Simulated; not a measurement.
# The niobium atom (sextet): density functionals in def2-SVPD

Aim: run the niobium atom (sextet) with a set of functionals in one basis and compare levels, spin and time.

Program: an electronic-structure code, Gaussian basis. Level of theory: def2-SVPD, all electrons in the functionals, frozen cores in the correlation of double hybrids and RPA. These are calculated values, not measurements.

The runs, in order: SPW92, PBE, BLYP, revPBE, r2SCAN, B97M-V, PBE0, B3LYP, r2SCANh, r2SCAN0, BHLYP, CAM-B3LYP, wB97X-V, wB97M-V, HSE06, B2PLYP, PBE-QIDH, RPA-PBE.

## (1) The atom

A free atom, in its lowest state of this spin that the program finds. No spin-orbit coupling is included. Elements past krypton take def2 core potentials.

1 atom, charge 0, spin multiplicity 6.

No dispersion term is added; B97M-V, wB97X-V, wB97M-V hold VV10 nonlocal correlation. B3LYP takes the VWN-RPA correlation. HSE06 is the plane-wave form.

## (2) SPW92 (unrestricted)

in.yaml reads:

```yaml
crystal:
  periodic: [false, false, false]
  atoms:
    - {symbol: Nb, position_ang: [0.000000, 0.000000, 0.000000]}
basis:
  gaussian: {orbitals: def2-SVPD}
magnetization: {spin_polarized: true, initial_magnetization: 5}
hamiltonian: {xc: {name: SPW92}}
```

The run is started by

```sh
dft run in.yaml --threads 1 --pin off --events-out ev --progress --plain --max-ram 3916MiB
```

The log of the run:

```text
Functional definition: SPW92
  name "SPW92"
  cite "Dirac, Proc. Camb. Phil. Soc. 26, 376 (1930) doi:10.1017/S0305004100016108"
  cite "Slater, Phys. Rev. 81, 385 (1951) doi:10.1103/PhysRev.81.385"
  cite "Perdew & Wang, Phys. Rev. B 45, 13244 (1992) doi:10.1103/PhysRevB.45.13244"
  exchange = slater_x
  correlation = pw_c
277 factors; their error is unknown
mean field evaluation 1: about -1536.8633 eV, gradient 2.1e1 eV
mean field evaluation 2: about -1504.5400 eV, gradient 5.3e1 eV
mean field evaluation 4: about -1541.7324 eV, gradient 5.7e0 eV
mean field evaluation 8: about -1541.8079 eV, gradient 4.2e0 eV
mean field evaluation 16: about -1541.8817 eV, gradient 5.3e-1 eV
mean field evaluation 32: about -1536.8633 eV, gradient 2.1e1 eV
mean field evaluation 64: about -1541.8721 eV, gradient 2.7e-2 eV
mean field evaluation 96: about -1541.8888 eV, gradient 2.1e-3 eV
mean field evaluation 128: about -1541.8721 eV, gradient 2.7e-2 eV
mean field -1541.88877085 eV, -56.6633671991 hartree, gradient 4.2e-6 eV, S^2 8.750224; 11 other end points of the search recorded, 0 dependent functions left out
reference -1541.88879795 eV, -56.6633681949 hartree; 9, 4 occupied and 25, 30 virtual orbitals, 277 factors
Total energy: -1541.88879795 eV, -56.6633681949 hartree
```

It took 2.4 s on 1 thread of Intel Xeon, shared host.

From the report: ⟨S²⟩ of the determinant 8.750 (pure sextet: 8.75).

## (3) PBE (unrestricted)

in.yaml: that of step 2 with these lines changed.

```diff
@@ -7,2 +7,3 @@
 magnetization: {spin_polarized: true, initial_magnetization: 5}
-hamiltonian: {xc: {name: SPW92}}
+hamiltonian: {xc: {name: PBE}}
+output: {orbitals: {seedname: orbitals}}
```

Launched as before.

The log of the run, cut to the lines that bear on the results:

```text
Functional definition: PBE
  name "PBE"
  cite "Perdew, Burke & Ernzerhof, Phys. Rev. Lett. 77, 3865 (1996) doi:10.1103/PhysRevLett.77.3865"
  parent pbe
[...]
277 factors; their error is unknown
[...]
mean field -1546.24432006 eV, -56.8234306800 hartree, gradient 1.6e-6 eV, S^2 8.750515; 11 other end points of the search recorded, 0 dependent functions left out
reference -1546.24435451 eV, -56.8234319463 hartree; 9, 4 occupied and 25, 30 virtual orbitals, 277 factors
Total energy: -1546.24435451 eV, -56.8234319463 hartree
```

It took 4.1 s on 1 thread of Intel Xeon, shared host.

From the report: ⟨S²⟩ of the determinant 8.751 (pure sextet: 8.75).

## (4) BLYP (unrestricted)

in.yaml: that of step 3 with these lines changed.

```diff
@@ -7,3 +7,2 @@
 magnetization: {spin_polarized: true, initial_magnetization: 5}
-hamiltonian: {xc: {name: PBE}}
-output: {orbitals: {seedname: orbitals}}
+hamiltonian: {xc: {name: BLYP}}
```

Launched as before.

The log of the run, cut to the lines that bear on the results:

```text
Functional definition: BLYP
  name "BLYP"
  cite "Becke, Phys. Rev. A 38, 3098 (1988) doi:10.1103/PhysRevA.38.3098"
  cite "Lee, Yang & Parr, Phys. Rev. B 37, 785 (1988) doi:10.1103/PhysRevB.37.785"
[...]
277 factors; their error is unknown
[...]
mean field -1544.89420814 eV, -56.7738149822 hartree, gradient 1.8e-6 eV, S^2 8.750247; 13 other end points of the search recorded, 0 dependent functions left out
reference -1544.89443415 eV, -56.7738232878 hartree; 9, 4 occupied and 25, 30 virtual orbitals, 277 factors
Total energy: -1544.89443415 eV, -56.7738232878 hartree
```

Run time: 7.5 s. Hardware: 1 thread of Intel Xeon, shared host.

From the report: ⟨S²⟩ of the determinant 8.750 (pure sextet: 8.75).

## (5) revPBE (unrestricted)

in.yaml: that of step 4 with these lines changed.

```diff
@@ -7,2 +7,2 @@
 magnetization: {spin_polarized: true, initial_magnetization: 5}
-hamiltonian: {xc: {name: BLYP}}
+hamiltonian: {xc: {name: revPBE}}
```

The command is unchanged.

The log of the run, cut to the lines that bear on the results:

```text
Functional definition: revPBE
  name "revPBE"
  cite "Zhang & Yang, Phys. Rev. Lett. 80, 890 (1998) doi:10.1103/PhysRevLett.80.890"
  cite "Perdew, Burke & Ernzerhof, Phys. Rev. Lett. 77, 3865 (1996) doi:10.1103/PhysRevLett.77.3865"
[...]
277 factors; their error is unknown
[...]
mean field -1547.24429988 eV, -56.8601792608 hartree, gradient 8.1e-6 eV, S^2 8.750608; 12 other end points of the search recorded, 0 dependent functions left out
reference -1547.24434271 eV, -56.8601808348 hartree; 9, 4 occupied and 25, 30 virtual orbitals, 277 factors
Total energy: -1547.24434271 eV, -56.8601808348 hartree
```

Wall time 6.5 s (1 thread of Intel Xeon, shared host).

From the report: ⟨S²⟩ of the determinant 8.751 (pure sextet: 8.75).

## (6) r2SCAN (unrestricted)

in.yaml: that of step 5 with these lines changed.

```diff
@@ -7,2 +7,2 @@
 magnetization: {spin_polarized: true, initial_magnetization: 5}
-hamiltonian: {xc: {name: revPBE}}
+hamiltonian: {xc: {name: r2SCAN}}
```

The command is unchanged.

The log of the run, cut to the lines that bear on the results:

```text
Functional definition: r2SCAN
  name "r2SCAN"
  cite "Furness, Kaplan, Ning, Perdew & Sun, J. Phys. Chem. Lett. 11, 8208 (2020) doi:10.1021/acs.jpclett.0c02405"
  cite "Furness, Kaplan, Ning, Perdew & Sun, J. Phys. Chem. Lett. 11, 9248 (2020) doi:10.1021/acs.jpclett.0c03077"
  parent r2scan
[...]
277 factors; their error is unknown
[...]
mean field -1546.84688402 eV, -56.8455744974 hartree, gradient 2.1e-6 eV, S^2 8.751506; 11 other end points of the search recorded, 0 dependent functions left out
reference -1546.84690233 eV, -56.8455751701 hartree; 9, 4 occupied and 25, 30 virtual orbitals, 277 factors
Total energy: -1546.84690233 eV, -56.8455751701 hartree
```

Wall time 12 s (1 thread of Intel Xeon, shared host).

From the report: ⟨S²⟩ of the determinant 8.752 (pure sextet: 8.75).

## (7) B97M-V (unrestricted)

in.yaml: that of step 6 with these lines changed.

```diff
@@ -7,2 +7,2 @@
 magnetization: {spin_polarized: true, initial_magnetization: 5}
-hamiltonian: {xc: {name: r2SCAN}}
+hamiltonian: {xc: {name: B97M-V}}
```

Launched as before.

The log of the run, cut to the lines that bear on the results:

```text
Functional definition: B97M-V
  name "B97M-V"
  cite "Mardirossian & Head-Gordon, J. Chem. Phys. 142, 074111 (2015) doi:10.1063/1.4907719"
  cite "Becke, J. Chem. Phys. 107, 8554 (1997) doi:10.1063/1.475007"
  cite "Vydrov & Van Voorhis, J. Chem. Phys. 133, 244103 (2010) doi:10.1063/1.3521275"
  # Of w^i u^j: cxij and so on, Table III.
[...]
  gx(w, u) = cx00 + cx01*u + cx02*u^2 + (cx10 + cx11*u)*w
  gss(w, u) = css00 + css02*u^2 + css10*w + (css32*w^3 + css42*w^4)*u^2
  gos(w, u) = cos00 + cos01*u + cos03*u^3 + cos10*w + cos32*w^3*u^2
[...]
      + integral(e_c_pw_mod_opposite_spin*gos(b97_w_opposite, b97_u_opposite)) + vv10(b, c)
277 factors; their error is unknown
[...]
mean field -1546.21929373 eV, -56.8225109795 hartree, gradient 1.1e-6 eV, S^2 8.750766; 13 other end points of the search recorded, 0 dependent functions left out
reference -1546.21933991 eV, -56.8225126767 hartree; 9, 4 occupied and 25, 30 virtual orbitals, 277 factors
Total energy: -1546.21933991 eV, -56.8225126767 hartree
```

Run time: 26 s. Hardware: 1 thread of Intel Xeon, shared host.

From the report: ⟨S²⟩ of the determinant 8.751 (pure sextet: 8.75).

## (8) PBE0 (unrestricted)

in.yaml: that of step 7 with these lines changed.

```diff
@@ -7,2 +7,3 @@
 magnetization: {spin_polarized: true, initial_magnetization: 5}
-hamiltonian: {xc: {name: B97M-V}}
+hamiltonian: {xc: {name: PBE0}}
+output: {orbitals: {seedname: orbitals}}
```

Launched as before.

The log of the run, cut to the lines that bear on the results:

```text
Functional definition: PBE0
  name "PBE0"
  cite "Adamo & Barone, J. Chem. Phys. 110, 6158 (1999) doi:10.1063/1.478522"
  cite "Perdew, Burke & Ernzerhof, Phys. Rev. Lett. 77, 3865 (1996) doi:10.1103/PhysRevLett.77.3865"
  parent pbe
[...]
322 factors; their error is unknown
[...]
mean field -1545.71652289 eV, -56.8040344919 hartree, gradient 7.6e-6 eV, S^2 8.751000; 8 other end points of the search recorded, 0 dependent functions left out
reference -1545.71654839 eV, -56.8040354290 hartree; 9, 4 occupied and 25, 30 virtual orbitals, 322 factors
Total energy: -1545.71654839 eV, -56.8040354290 hartree
```

It took 4.4 s on 1 thread of Intel Xeon, shared host.

From the report: ⟨S²⟩ of the determinant 8.751 (pure sextet: 8.75).

## (9) B3LYP (unrestricted)

in.yaml: that of step 8 with these lines changed.

```diff
@@ -7,3 +7,2 @@
 magnetization: {spin_polarized: true, initial_magnetization: 5}
-hamiltonian: {xc: {name: PBE0}}
-output: {orbitals: {seedname: orbitals}}
+hamiltonian: {xc: {name: B3LYP}}
```

Same command.

The log of the run, cut to the lines that bear on the results:

```text
Functional definition: B3LYP
  name "B3LYP"
  cite "Stephens, Devlin, Chabalowski & Frisch, J. Phys. Chem. 98, 11623 (1994) doi:10.1021/j100096a001"
  cite "Becke, Phys. Rev. A 38, 3098 (1988) doi:10.1103/PhysRevA.38.3098"
  cite "Lee, Yang & Parr, Phys. Rev. B 37, 785 (1988) doi:10.1103/PhysRevB.37.785"
  cite "Vosko, Wilk & Nusair, Can. J. Phys. 58, 1200 (1980) doi:10.1139/p80-159"
[...]
322 factors; their error is unknown
[...]
mean field -1546.29931840 eV, -56.8254518317 hartree, gradient 7.6e-6 eV, S^2 8.750477; 8 other end points of the search recorded, 0 dependent functions left out
reference -1546.29948809 eV, -56.8254580677 hartree; 9, 4 occupied and 25, 30 virtual orbitals, 322 factors
Total energy: -1546.29948809 eV, -56.8254580677 hartree
```

Wall time 6 s (1 thread of Intel Xeon, shared host).

From the report: ⟨S²⟩ of the determinant 8.750 (pure sextet: 8.75).

## (10) r2SCANh (unrestricted)

in.yaml: that of step 9 with these lines changed.

```diff
@@ -7,2 +7,2 @@
 magnetization: {spin_polarized: true, initial_magnetization: 5}
-hamiltonian: {xc: {name: B3LYP}}
+hamiltonian: {xc: {name: r2SCANh}}
```

Same command.

The log of the run, cut to the lines that bear on the results:

```text
Functional definition: r2SCANh
  name "r2SCANh"
  cite "Bursch, Neugebauer, Ehlert & Grimme, J. Chem. Phys. 156, 134105 (2022) doi:10.1063/5.0086040"
  cite "Furness, Kaplan, Ning, Perdew & Sun, J. Phys. Chem. Lett. 11, 8208 (2020) doi:10.1021/acs.jpclett.0c02405"
  cite "Furness, Kaplan, Ning, Perdew & Sun, J. Phys. Chem. Lett. 11, 9248 (2020) doi:10.1021/acs.jpclett.0c03077"
  parent r2scan
[...]
277 factors; their error is unknown
[...]
mean field -1546.47977443 eV, -56.8320834685 hartree, gradient 8.5e-6 eV, S^2 8.751644; 12 other end points of the search recorded, 0 dependent functions left out
reference -1546.47979084 eV, -56.8320840717 hartree; 9, 4 occupied and 25, 30 virtual orbitals, 277 factors
Total energy: -1546.47979084 eV, -56.8320840717 hartree
```

Run time: 9.5 s. Hardware: 1 thread of Intel Xeon, shared host.

From the report: ⟨S²⟩ of the determinant 8.752 (pure sextet: 8.75).

## (11) r2SCAN0 (unrestricted)

in.yaml: that of step 10 with these lines changed.

```diff
@@ -7,2 +7,2 @@
 magnetization: {spin_polarized: true, initial_magnetization: 5}
-hamiltonian: {xc: {name: r2SCANh}}
+hamiltonian: {xc: {name: r2SCAN0}}
```

Same command.

The log of the run, cut to the lines that bear on the results:

```text
Functional definition: r2SCAN0
  name "r2SCAN0"
  cite "Bursch, Neugebauer, Ehlert & Grimme, J. Chem. Phys. 156, 134105 (2022) doi:10.1063/5.0086040"
  cite "Furness, Kaplan, Ning, Perdew & Sun, J. Phys. Chem. Lett. 11, 8208 (2020) doi:10.1021/acs.jpclett.0c02405"
  cite "Furness, Kaplan, Ning, Perdew & Sun, J. Phys. Chem. Lett. 11, 9248 (2020) doi:10.1021/acs.jpclett.0c03077"
  parent r2scan
[...]
322 factors; their error is unknown
[...]
mean field -1545.93603452 eV, -56.8121013954 hartree, gradient 5.3e-6 eV, S^2 8.751861; 4 other end points of the search recorded, 0 dependent functions left out
reference -1545.93604815 eV, -56.8121018966 hartree; 9, 4 occupied and 25, 30 virtual orbitals, 322 factors
Total energy: -1545.93604815 eV, -56.8121018966 hartree
```

Wall time 9 s (1 thread of Intel Xeon, shared host).

From the report: ⟨S²⟩ of the determinant 8.752 (pure sextet: 8.75).

(Continued in part 2 of 2.)
